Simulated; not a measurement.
# SiGeHO (doublet): one geometry, many settings at a displaced geometry (v1)

What do other methods and options give for SiGeHO (doublet) at this geometry, and how long do they take?

Method: the settings change from run to run; program: unnamed code, Gaussian basis.

30 further runs of the same task are left out: 19 that didn't finish, 11 set aside as unsound or not needed.

## (1) The geometry

The geometry is a PBE0/def2-TZVP stationary point (not a proven minimum) with its atoms shifted at random (size 0.040 Å). No spin-orbit coupling is included. The filled d shell of Ge may be among the frozen orbitals whatever the setting's name suggests; the logs give the count.

4 atoms, charge 0, spin multiplicity 2.

Atoms are counted from 1 here; the program's logs count them from 0.

Bond lengths: O1–Ge2 2.043 Å, O1–Si3 1.654 Å, Ge2–Si3 2.419 Å, Ge2–H4 1.550 Å. Angles: Ge2–O1–Si3 81.0°, O1–Ge2–Si3 42.5°, O1–Ge2–H4 91.9°, Si3–Ge2–H4 134.4°, O1–Si3–Ge2 56.5°.

Coordinates:

```
O    -0.0103   -1.0682   -0.8930
Ge   -0.0111    0.0870    0.7924
Si    0.0369    0.4251   -1.6021
H    -0.0659   -1.1610    1.7097
```

## (2) MP2 on ROHF/cc-pVDZ

in.yaml

```yaml
crystal:
  periodic: [false, false, false]
  atoms:
    - {symbol: O, position_ang: [-0.010253, -1.068201, -0.893016]}
    - {symbol: Ge, position_ang: [-0.011086, 0.087023, 0.792421]}
    - {symbol: Si, position_ang: [0.036878, 0.425112, -1.602142]}
    - {symbol: H, position_ang: [-0.065899, -1.161040, 1.709672]}
basis:
  gaussian: {orbitals: cc-pVDZ}
magnetization: {spin_polarized: false, initial_magnetization: 1}
correlation: {method: mp2, electrons: outside_noble_gas}
scf: {lower_state_search: off}
```

Launch:

```
$ dft run in.yaml --threads 1 --pin off --events-out ev --progress --plain --max-ram 2393MiB
```

Standard output:

```text
Functional definition: HF
  name "HF"
  cite "Fock, Z. Phys. 61, 126 (1930) doi:10.1007/BF01340294"
  parent pbe
  exchange = exact_x
  correlation = 0
these checks for a lower state are left out or cut short: stability, starts, cluster_reference, orbital_swaps, neighbouring_geometries, increment
683 factors; integrals over basis functions are off by at most 1.2e-3 eV
mean field evaluation 1: about -66382.1713 eV, gradient 4.1e1 eV
mean field evaluation 2: about -66382.1983 eV, gradient 4.1e1 eV
mean field evaluation 4: about -66386.1047 eV, gradient 3.7e0 eV
mean field evaluation 8: about -66386.2162 eV, gradient 7.5e-1 eV
mean field evaluation 16: about -66386.2494 eV, gradient 2.5e-6 eV
mean field -66386.24937107 eV, -2439.6496661710 hartree, gradient 2.5e-6 eV, S^2 0.750000; 0 other end points of the search recorded, 0 dependent functions left out
20 core orbitals not correlated: weight in the atoms' cores, before any rotation towards them, 0.997 or more for the frozen orbitals, at most 0.002 for the correlated occupied ones
reference -66386.24937107 eV, -2439.6496661710 hartree; 8, 7 occupied and 36, 37 virtual orbitals, 683 factors
second order -9.58874148 eV of doubles, -0.05831285 eV of singles
Total energy: -66395.89642541 eV, -2440.0041888787 hartree
Checks for a lower state left out: stability, starts, cluster_reference, orbital_swaps, neighbouring_geometries, increment
```

Wall time 3.2 s (1 thread of AMD EPYC, shared host).

## (3) MP2 on ROHF/cc-pVDZ

Edit in.yaml of step 2 so:

```diff
@@ -10,3 +10,5 @@
 magnetization: {spin_polarized: false, initial_magnetization: 1}
+hamiltonian: {pseudopotentials: {relativity: scalar}}
 correlation: {method: mp2, electrons: outside_noble_gas}
-scf: {lower_state_search: off}
+scf: {lower_state_search: light}
+output: {forces: true}
```

Same command.

Standard output, cut to the lines that bear on the results:

```text
Functional definition: HF
  name "HF"
  cite "Fock, Z. Phys. 61, 126 (1930) doi:10.1007/BF01340294"
  parent pbe
[...]
683 factors; integrals over basis functions are off by at most 1.2e-3 eV
[...]
mean field -66868.10512476 eV, -2457.3575385055 hartree, gradient 2.9e-6 eV, S^2 0.750000; 5 other end points of the search recorded, 0 dependent functions left out
[...]
20 core orbitals not correlated: weight in the atoms' cores, before any rotation towards them, 0.997 or more for the frozen orbitals, at most 0.003 for the correlated occupied ones
reference -66868.10512476 eV, -2457.3575385055 hartree; 8, 7 occupied and 36, 37 virtual orbitals, 683 factors
second order -9.60148724 eV of doubles, -0.05804163 eV of singles
[...]
Total energy: -66877.76465363 eV, -2457.7125196439 hartree
Relativity: scalar
Atom 0 at    -0.010253    -1.068201    -0.893016 Å, force     0.024023     0.046281    -0.903662 eV/Å
Atom 1 at    -0.011086     0.087023     0.792421 Å, force     0.011265     0.425616     0.574940 eV/Å
Atom 2 at     0.036878     0.425112    -1.602142 Å, force    -0.027076    -0.511403     0.346217 eV/Å
Atom 3 at    -0.065899    -1.161040     1.709672 Å, force    -0.008213     0.039505    -0.017494 eV/Å
Dipole moment:     0.010032     0.268337    -0.298794 e Å
```

It took 23 s on 1 thread of AMD EPYC, shared host.

## (4) CCSD/cc-pVDZ

Edit in.yaml of step 3 so:

```diff
@@ -10,5 +10,4 @@
 magnetization: {spin_polarized: false, initial_magnetization: 1}
-hamiltonian: {pseudopotentials: {relativity: scalar}}
-correlation: {method: mp2, electrons: outside_noble_gas}
+hamiltonian: {xc: {name: r2SCAN}, pseudopotentials: {relativity: none}}
+correlation: {method: ccsd, electrons: outside_noble_gas}
 scf: {lower_state_search: light}
-output: {forces: true}
```

Launched as before.

Standard output, cut to the lines that bear on the results:

```text
Functional definition: r2SCAN
  name "r2SCAN"
  cite "Furness, Kaplan, Ning, Perdew & Sun, J. Phys. Chem. Lett. 11, 8208 (2020) doi:10.1021/acs.jpclett.0c02405"
  cite "Furness, Kaplan, Ning, Perdew & Sun, J. Phys. Chem. Lett. 11, 9248 (2020) doi:10.1021/acs.jpclett.0c03077"
  parent r2scan
[...]
683 factors; integrals over basis functions are off by at most 1.2e-3 eV
[...]
mean field -66454.81905091 eV, -2442.1695554266 hartree, gradient 6.9e-6 eV, S^2 0.750000; 4 other end points of the search recorded, 0 dependent functions left out
[...]
20 core orbitals not correlated: weight in the atoms' cores, before any rotation towards them, 0.997 or more for the frozen orbitals, at most 0.002 for the correlated occupied ones
reference -66385.29487665 eV, -2439.6145891480 hartree; 8, 7 occupied and 36, 37 virtual orbitals, 683 factors
second order -10.56363128 eV of doubles, -0.57599029 eV of singles
cycle   1  -10.08584298 eV  change     1.0e0 eV  update   1.8e-1
[...]
cycle  15  -10.87749059 eV  change    1.0e-5 eV  update   8.7e-6
Total energy: -66396.17236725 eV, -2440.0143295543 hartree
```

Run time: 38 s. Hardware: 1 thread of AMD EPYC, shared host.

From the report: correlation -10.8775 eV; T1 0.030; largest double amplitude 0.09. The orbitals are Kohn-Sham ones, so correlation energy and T1 don't compare with those on Hartree-Fock orbitals.

## (5) HF/cc-pVDZ

Edit in.yaml of step 4 so:

```diff
@@ -10,4 +10,3 @@
 magnetization: {spin_polarized: false, initial_magnetization: 1}
-hamiltonian: {xc: {name: r2SCAN}, pseudopotentials: {relativity: none}}
-correlation: {method: ccsd, electrons: outside_noble_gas}
-scf: {lower_state_search: light}
+hamiltonian: {xc: hf}
+output: {orbitals: {seedname: orbitals}}
```

The command is unchanged.

Standard output:

```text
Functional definition: HF
  name "HF"
  cite "Fock, Z. Phys. 61, 126 (1930) doi:10.1007/BF01340294"
  parent pbe
  exchange = exact_x
  correlation = 0
683 factors; integrals over basis functions are off by at most 1.2e-3 eV
mean field evaluation 1: about -66382.1713 eV, gradient 4.1e1 eV
mean field evaluation 2: about -66382.1983 eV, gradient 4.1e1 eV
mean field evaluation 4: about -66386.1047 eV, gradient 3.7e0 eV
mean field evaluation 8: about -66386.2162 eV, gradient 7.5e-1 eV
mean field evaluation 16: about -66332.6192 eV, gradient 1.4e2 eV
mean field evaluation 32: about -66385.1129 eV, gradient 4.8e0 eV
mean field evaluation 64: about -66385.6927 eV, gradient 2.2e0 eV
mean field -66386.24937107 eV, -2439.6496661710 hartree, gradient 5.6e-5 eV, S^2 0.750000; 0 other end points of the search recorded, 0 dependent functions left out
reference -66386.24937107 eV, -2439.6496661710 hartree; 28, 27 occupied and 36, 37 virtual orbitals, 683 factors
Total energy: -66386.24937107 eV, -2439.6496661710 hartree
```

Run time: 6 s. Hardware: 1 thread of AMD EPYC, shared host.

## (6) BCCD(T) on ROHF/cc-pVDZ

Edit in.yaml of step 5 so:

```diff
@@ -10,3 +10,3 @@
 magnetization: {spin_polarized: false, initial_magnetization: 1}
-hamiltonian: {xc: hf}
-output: {orbitals: {seedname: orbitals}}
+correlation: {method: bccd_t, electrons: outside_noble_gas}
+scf: {lower_state_search: light}
```

Launched as before.

Standard output, cut to the lines that bear on the results:

```text
Functional definition: HF
  name "HF"
  cite "Fock, Z. Phys. 61, 126 (1930) doi:10.1007/BF01340294"
  parent pbe
[...]
683 factors; integrals over basis functions are off by at most 1.2e-3 eV
[...]
mean field -66386.24937107 eV, -2439.6496661710 hartree, gradient 2.5e-6 eV, S^2 0.750000; 8 other end points of the search recorded, 0 dependent functions left out
[...]
determinant -66386.24937107 eV, -2439.6496661710 hartree, with singles and doubles -66396.50008179 eV, -2440.0263728417 hartree
determinant -66385.22018408 eV, -2439.6118442465 hartree, with singles and doubles -66395.49446789 eV, -2439.9894172124 hartree
determinant -66384.61867959 eV, -2439.5897393641 hartree, with singles and doubles -66395.24327540 eV, -2439.9801860587 hartree
determinant -66382.91096626 eV, -2439.5269820567 hartree, with singles and doubles -66393.51670742 eV, -2439.9167358558 hartree
20 core orbitals not correlated: weight in the atoms' cores, before any rotation towards them, 0.997 or more for the frozen orbitals, at most 0.002 for the correlated occupied ones
reference -66386.24937107 eV, -2439.6496661710 hartree; 8, 7 occupied and 36, 37 virtual orbitals, 683 factors
second order -9.58874148 eV of doubles, -0.05831285 eV of singles
cycle   1  -10.17490855 eV  change    7.6e-2 eV  update   2.9e-2
[...]
cycle  14  -10.19906263 eV  change    1.3e-6 eV  update   1.6e-5
perturbative correction -0.52446539 eV, -0.0192737476 hartree
Total energy: -66396.97289909 eV, -2440.0437485571 hartree
```

Run time: 44 s. Hardware: 1 thread of AMD EPYC, shared host.

From the report: correlation -10.7235 eV; largest double amplitude 0.09.

## (7) CCSD on UHF/cc-pVDZ

Edit in.yaml of step 6 so:

```diff
@@ -9,4 +9,3 @@
   gaussian: {orbitals: cc-pVDZ}
-magnetization: {spin_polarized: false, initial_magnetization: 1}
-correlation: {method: bccd_t, electrons: outside_noble_gas}
-scf: {lower_state_search: light}
+magnetization: {spin_polarized: true, initial_magnetization: 1}
+correlation: {method: ccsd, electrons: outside_noble_gas}
```

Same command.

Standard output, cut to the lines that bear on the results:

```text
Functional definition: HF
  name "HF"
  cite "Fock, Z. Phys. 61, 126 (1930) doi:10.1007/BF01340294"
  parent pbe
[...]
683 factors; integrals over basis functions are off by at most 1.2e-3 eV
[...]
mean field -66386.39267803 eV, -2439.6549326045 hartree, gradient 1.8e-6 eV, S^2 0.833628; 13 other end points of the search recorded, 0 dependent functions left out
determinant -66386.39267803 eV, -2439.6549326045 hartree, with singles and doubles -66396.50023491 eV, -2440.0263784688 hartree
determinant -66385.41518414 eV, -2439.6190103667 hartree, with singles and doubles -66395.49895025 eV, -2439.9895819363 hartree
determinant -66384.22355717 eV, -2439.5752188832 hartree, with singles and doubles -66393.67663647 eV, -2439.9226131400 hartree
determinant -66383.63014578 eV, -2439.5534114169 hartree, with singles and doubles -66393.39316354 eV, -2439.9121957018 hartree
20 core orbitals not correlated: weight in the atoms' cores, before any rotation towards them, 0.997 or more for the frozen orbitals, at most 0.002 for the correlated occupied ones
reference -66386.39267803 eV, -2439.6549326045 hartree; 8, 7 occupied and 36, 37 virtual orbitals, 683 factors
second order -9.45394517 eV of doubles, -0.00000000 eV of singles
cycle   1  -10.11021560 eV  change   -2.7e-3 eV  update   4.9e-3
[...]
cycle  12  -10.11476267 eV  change    3.0e-6 eV  update   4.2e-6
Total energy: -66396.50744070 eV, -2440.0266432767 hartree
```

It took 75 s on 1 thread of AMD EPYC, shared host.

From the report: ⟨S²⟩ of the determinant 0.834 (pure doublet: 0.75); correlation -10.1148 eV; T1 0.035; largest double amplitude 0.09.

## (8) CCSD(T) on UHF/cc-pVDZ

Edit in.yaml of step 7 so:

```diff
@@ -10,2 +10,2 @@
 magnetization: {spin_polarized: true, initial_magnetization: 1}
-correlation: {method: ccsd, electrons: outside_noble_gas}
+correlation: {method: ccsd_t, electrons: valence}
```

Launched as before.

Standard output, cut to the lines that bear on the results:

```text
Functional definition: HF
  name "HF"
  cite "Fock, Z. Phys. 61, 126 (1930) doi:10.1007/BF01340294"
  parent pbe
[...]
683 factors; integrals over basis functions are off by at most 1.2e-3 eV
[...]
mean field -66386.39267803 eV, -2439.6549326045 hartree, gradient 1.8e-6 eV, S^2 0.833628; 13 other end points of the search recorded, 0 dependent functions left out
determinant -66386.39267803 eV, -2439.6549326045 hartree, with singles and doubles -66397.00136534 eV, -2440.0447946722 hartree
determinant -66385.41518414 eV, -2439.6190103667 hartree, with singles and doubles -66395.97901092 eV, -2440.0072238403 hartree
determinant -66384.22355717 eV, -2439.5752188832 hartree, with singles and doubles -66394.16332684 eV, -2439.9404986810 hartree
determinant -66383.63014578 eV, -2439.5534114169 hartree, with singles and doubles -66393.87642903 eV, -2439.9299553812 hartree
15 core orbitals not correlated: weight in the atoms' cores, before any rotation towards them, 1.000 or more for the frozen orbitals, at most 0.000 for the correlated occupied ones
reference -66386.39267803 eV, -2439.6549326045 hartree; 13, 12 occupied and 36, 37 virtual orbitals, 683 factors
second order -9.97232206 eV of doubles, -0.00000000 eV of singles
cycle   1  -10.61148365 eV  change   -2.8e-3 eV  update   4.9e-3
[...]
cycle  11  -10.61598652 eV  change   -2.1e-5 eV  update   8.9e-6
perturbative correction -0.48646796 eV, -0.0178773678 hartree
Total energy: -66397.49513252 eV, -2440.0629402813 hartree
```

Run time: 92 s. Hardware: 1 thread of AMD EPYC, shared host.

From the report: ⟨S²⟩ of the determinant 0.834 (pure doublet: 0.75); correlation -11.1025 eV; T1 0.028; largest double amplitude 0.09.

## (9) CCSD(T) on ROHF/cc-pVDZ

Edit in.yaml of step 8 so:

```diff
@@ -9,3 +9,5 @@
   gaussian: {orbitals: cc-pVDZ}
-magnetization: {spin_polarized: true, initial_magnetization: 1}
-correlation: {method: ccsd_t, electrons: valence}
+magnetization: {spin_polarized: false, initial_magnetization: 1}
+correlation: {method: ccsd_t, electrons: outside_noble_gas}
+accuracy: high
+scf: {lower_state_search: off}
```

Same command.

Standard output, cut to the lines that bear on the results:

```text
Functional definition: HF
  name "HF"
  cite "Fock, Z. Phys. 61, 126 (1930) doi:10.1007/BF01340294"
  parent pbe
[...]
1358 factors; integrals over basis functions are off by at most 4.4e-9 eV
[...]
mean field -66386.24965940 eV, -2439.6496767667 hartree, gradient 2.7e-8 eV, S^2 0.750000; 0 other end points of the search recorded, 0 dependent functions left out
20 core orbitals not correlated: weight in the atoms' cores, before any rotation towards them, 0.997 or more for the frozen orbitals, at most 0.002 for the correlated occupied ones
reference -66386.24965940 eV, -2439.6496767667 hartree; 8, 7 occupied and 36, 37 virtual orbitals, 1358 factors
second order -9.58876942 eV of doubles, -0.05831267 eV of singles
cycle   1  -9.62152142 eV  change    2.7e-2 eV  update   1.5e-1
[...]
cycle  33  -10.25345137 eV  change    1.1e-9 eV  update   1.1e-9
perturbative correction -0.46171395 eV, -0.0169676748 hartree
Total energy: -66396.96482472 eV, -2440.0434518291 hartree
Checks for a lower state left out: stability, starts, cluster_reference, orbital_swaps, neighbouring_geometries, increment
```

Run time: 24 s. Hardware: 1 thread of AMD EPYC, shared host; peak memory 0.26 GiB.

From the report: correlation -10.7152 eV; T1 0.033; largest double amplitude 0.09.

## (10) The runs in one table

Where basis and cores are those of an earlier UCCSDT(Q)/cc-pVDZ run (-66397.0674 eV), and the state is the same kind, the miss against it is given.

| level | correlated | functions | energy (eV) | from UCCSDT(Q) (meV) | time |
| --- | --- | --- | --- | --- | --- |
| MP2 on ROHF/cc-pVDZ | outside noble gas | 64 | -66395.8964 | 1171.0 | 3.2 s |
| MP2 on ROHF/cc-pVDZ (relativity set) | outside noble gas | 64 | -66877.7647 |  | 23 s |
| CCSD/cc-pVDZ (on r2SCAN orbitals) | outside noble gas | 64 | -66396.1724 |  | 38 s |
| HF/cc-pVDZ |  | 64 | -66386.2494 | 10818.1 | 6 s |
| BCCD(T) on ROHF/cc-pVDZ | outside noble gas | 64 | -66396.9729 | 94.6 | 44 s |
| CCSD on UHF/cc-pVDZ | outside noble gas | 64 | -66396.5074 | 560.0 | 75 s |
| CCSD(T) on UHF/cc-pVDZ | valence | 64 | -66397.4951 |  | 92 s |
| CCSD(T) on ROHF/cc-pVDZ | outside noble gas | 64 | -66396.9648 | 102.6 | 24 s |

## (11) Results

| quantity | value |
| --- | --- |
| runs | 8 |
| quickest | MP2 on ROHF/cc-pVDZ, 3.2 s |
| slowest | CCSD(T) on UHF/cc-pVDZ, 92 s |

**Reading.** Total energies in different bases, with other cores or another treatment of relativity can't be set against each other. CCSD(T) on UHF/cc-pVDZ took 28 times as long as MP2 on ROHF/cc-pVDZ; the jobs differ in more than the method. Among the correlated runs with a miss given, it spans +95 to +1171 meV. Hartree-Fock, CASSCF and CASCI lack dynamic correlation by design.
